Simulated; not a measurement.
# BeNaH (singlet): inputs that go wrong at distance Be1–H3 = 3.628 Å

2 inputs are run for BeNaH (singlet) as typed; the log has to tell whether the result can be used and what must change.

Method: the settings change from run to run; program: unnamed code, Gaussian basis.

34 further runs of the same task are left out: 22 for a known fault of the program, 10 that didn't finish, 2 set aside as unsound or not needed. Runs told in other sessions of the task aren't counted.

### 1 What is computed

The geometry derives from a PBE0/def2-TZVP stationary point (not a proven minimum). One bond is set to the value named and the two fragments are kept rigid.

3 atoms, charge 0, spin multiplicity 1.

Atoms are counted from 1 here; the program's logs count them from 0.

No contacts short enough for the rule that draws bonds.

### 2 Try 1

in.yaml

```yaml
crystal:
  periodic: [false, false, false]
  atoms:
    - {symbol: Be, position_ang: [0.000000, 0.000000, -0.316867]}
    - {symbol: Na, position_ang: [0.000000, 0.000000, -2.994267]}
    - {symbol: H, position_ang: [0.000000, 0.000000, 3.311133]}
basis:
  gaussian: {orbitals: cc-pVDZ}
correlation: {active_space: {ras: {orbitals: [2, 0, 29], electrons: 24, max_holes: 2, max_particles: 2}, fixed_orbitals: true}}
```

Started as:

```console
$ dft run in.yaml --threads 1 --pin off --events-out ev --progress --plain --max-ram 2393MiB
```

Output:

```text
Functional definition: HF
  name "HF"
  cite "Fock, Z. Phys. 61, 126 (1930) doi:10.1007/BF01340294"
  parent pbe
  exchange = exact_x
  correlation = 0
339 factors; integrals over basis functions are off by at most 5.2e-4 eV
mean field evaluation 1: about -4810.7715 eV, gradient 1.1e1 eV
mean field evaluation 2: about -4810.7761 eV, gradient 1.1e1 eV
mean field evaluation 4: about -4812.3357 eV, gradient 4.0e0 eV
mean field evaluation 8: about -4812.6293 eV, gradient 5.7e-2 eV
mean field evaluation 16: about -4810.1365 eV, gradient 4.9e0 eV
mean field evaluation 32: about -4791.4389 eV, gradient 1.2e1 eV
mean field -4812.62934338 eV, -176.8608662519 hartree, gradient 4.0e-6 eV, S^2 0.000000; 2 other end points of the search recorded, 0 dependent functions left out
reference -4812.62934338 eV, -176.8608662519 hartree; 8, 8 occupied and 29, 29 virtual orbitals, 339 factors
Error: 24 electrons in 31 orbitals form no window around the highest filled level of the reference
```

It took 0.27 s on 1 thread of Intel Xeon at 2.60GHz, shared host.

**Diagnosis.** The run stopped with an error. The electron count of the restricted space is wrong. To mend it, count the correlated electrons again.

### 3 Try 2

in.yaml

```yaml
crystal:
  periodic: [false, false, false]
  atoms:
    - {symbol: Be, position_ang: [0.000000, 0.000000, -0.316867]}
    - {symbol: Na, position_ang: [0.000000, 0.000000, -2.994267]}
    - {symbol: H, position_ang: [0.000000, 0.000000, 3.311133]}
basis:
  gaussian: {orbitals: aug-cc-pVTZ}
correlation: {method: fci, electrons: all}
accuracy: high
```

Launched as before.

Output:

```text
Functional definition: HF
  name "HF"
  cite "Fock, Z. Phys. 61, 126 (1930) doi:10.1007/BF01340294"
  parent pbe
  exchange = exact_x
  correlation = 0
1521 factors; integrals over basis functions are off by at most 3.6e-9 eV
mean field evaluation 1: about -4811.3707 eV, gradient 1.1e1 eV
mean field evaluation 2: about -4811.3752 eV, gradient 1.1e1 eV
mean field evaluation 4: about -4812.9578 eV, gradient 2.2e0 eV
mean field evaluation 8: about -4813.0607 eV, gradient 2.3e-3 eV
mean field -4813.06069858 eV, -176.8767182632 hartree, gradient 5.3e-8 eV, S^2 0.000000; 0 other end points of the search recorded, 0 dependent functions left out; unrestricted orbitals would lower it
mean field evaluation 16: about -4813.2503 eV, gradient 5.7e0 eV
unrestricted determinant -4814.49155478 eV, -176.9293012585 hartree, S^2 1.1090
reference -4813.06069858 eV, -176.8767182632 hartree; 8, 8 occupied and 111, 111 virtual orbitals, 1521 factors
Error: with its determinants' occupation strings, the run needs 51419.62 GiB of memory, and 2.33 GiB are given
refused for memory
```

Run time: 7 s. Hardware: 1 thread of Intel Xeon at 2.60GHz, shared host; peak memory 0.74 GiB.

What is wrong: The run was refused for memory. The method is too large for the memory allowed. To mend it, freeze cores, shrink the basis or take a lower level.

### 4 Summary

```tsv
try	level	ended	cause	time
1	CISD/cc-pVDZ	stopped by an error	the electron count of the restricted space is wrong	0.27 s
2	FCI/aug-cc-pVTZ	out of memory	the method is too large for the memory allowed	7 s
```

1 stopped by an error, 1 out of memory.
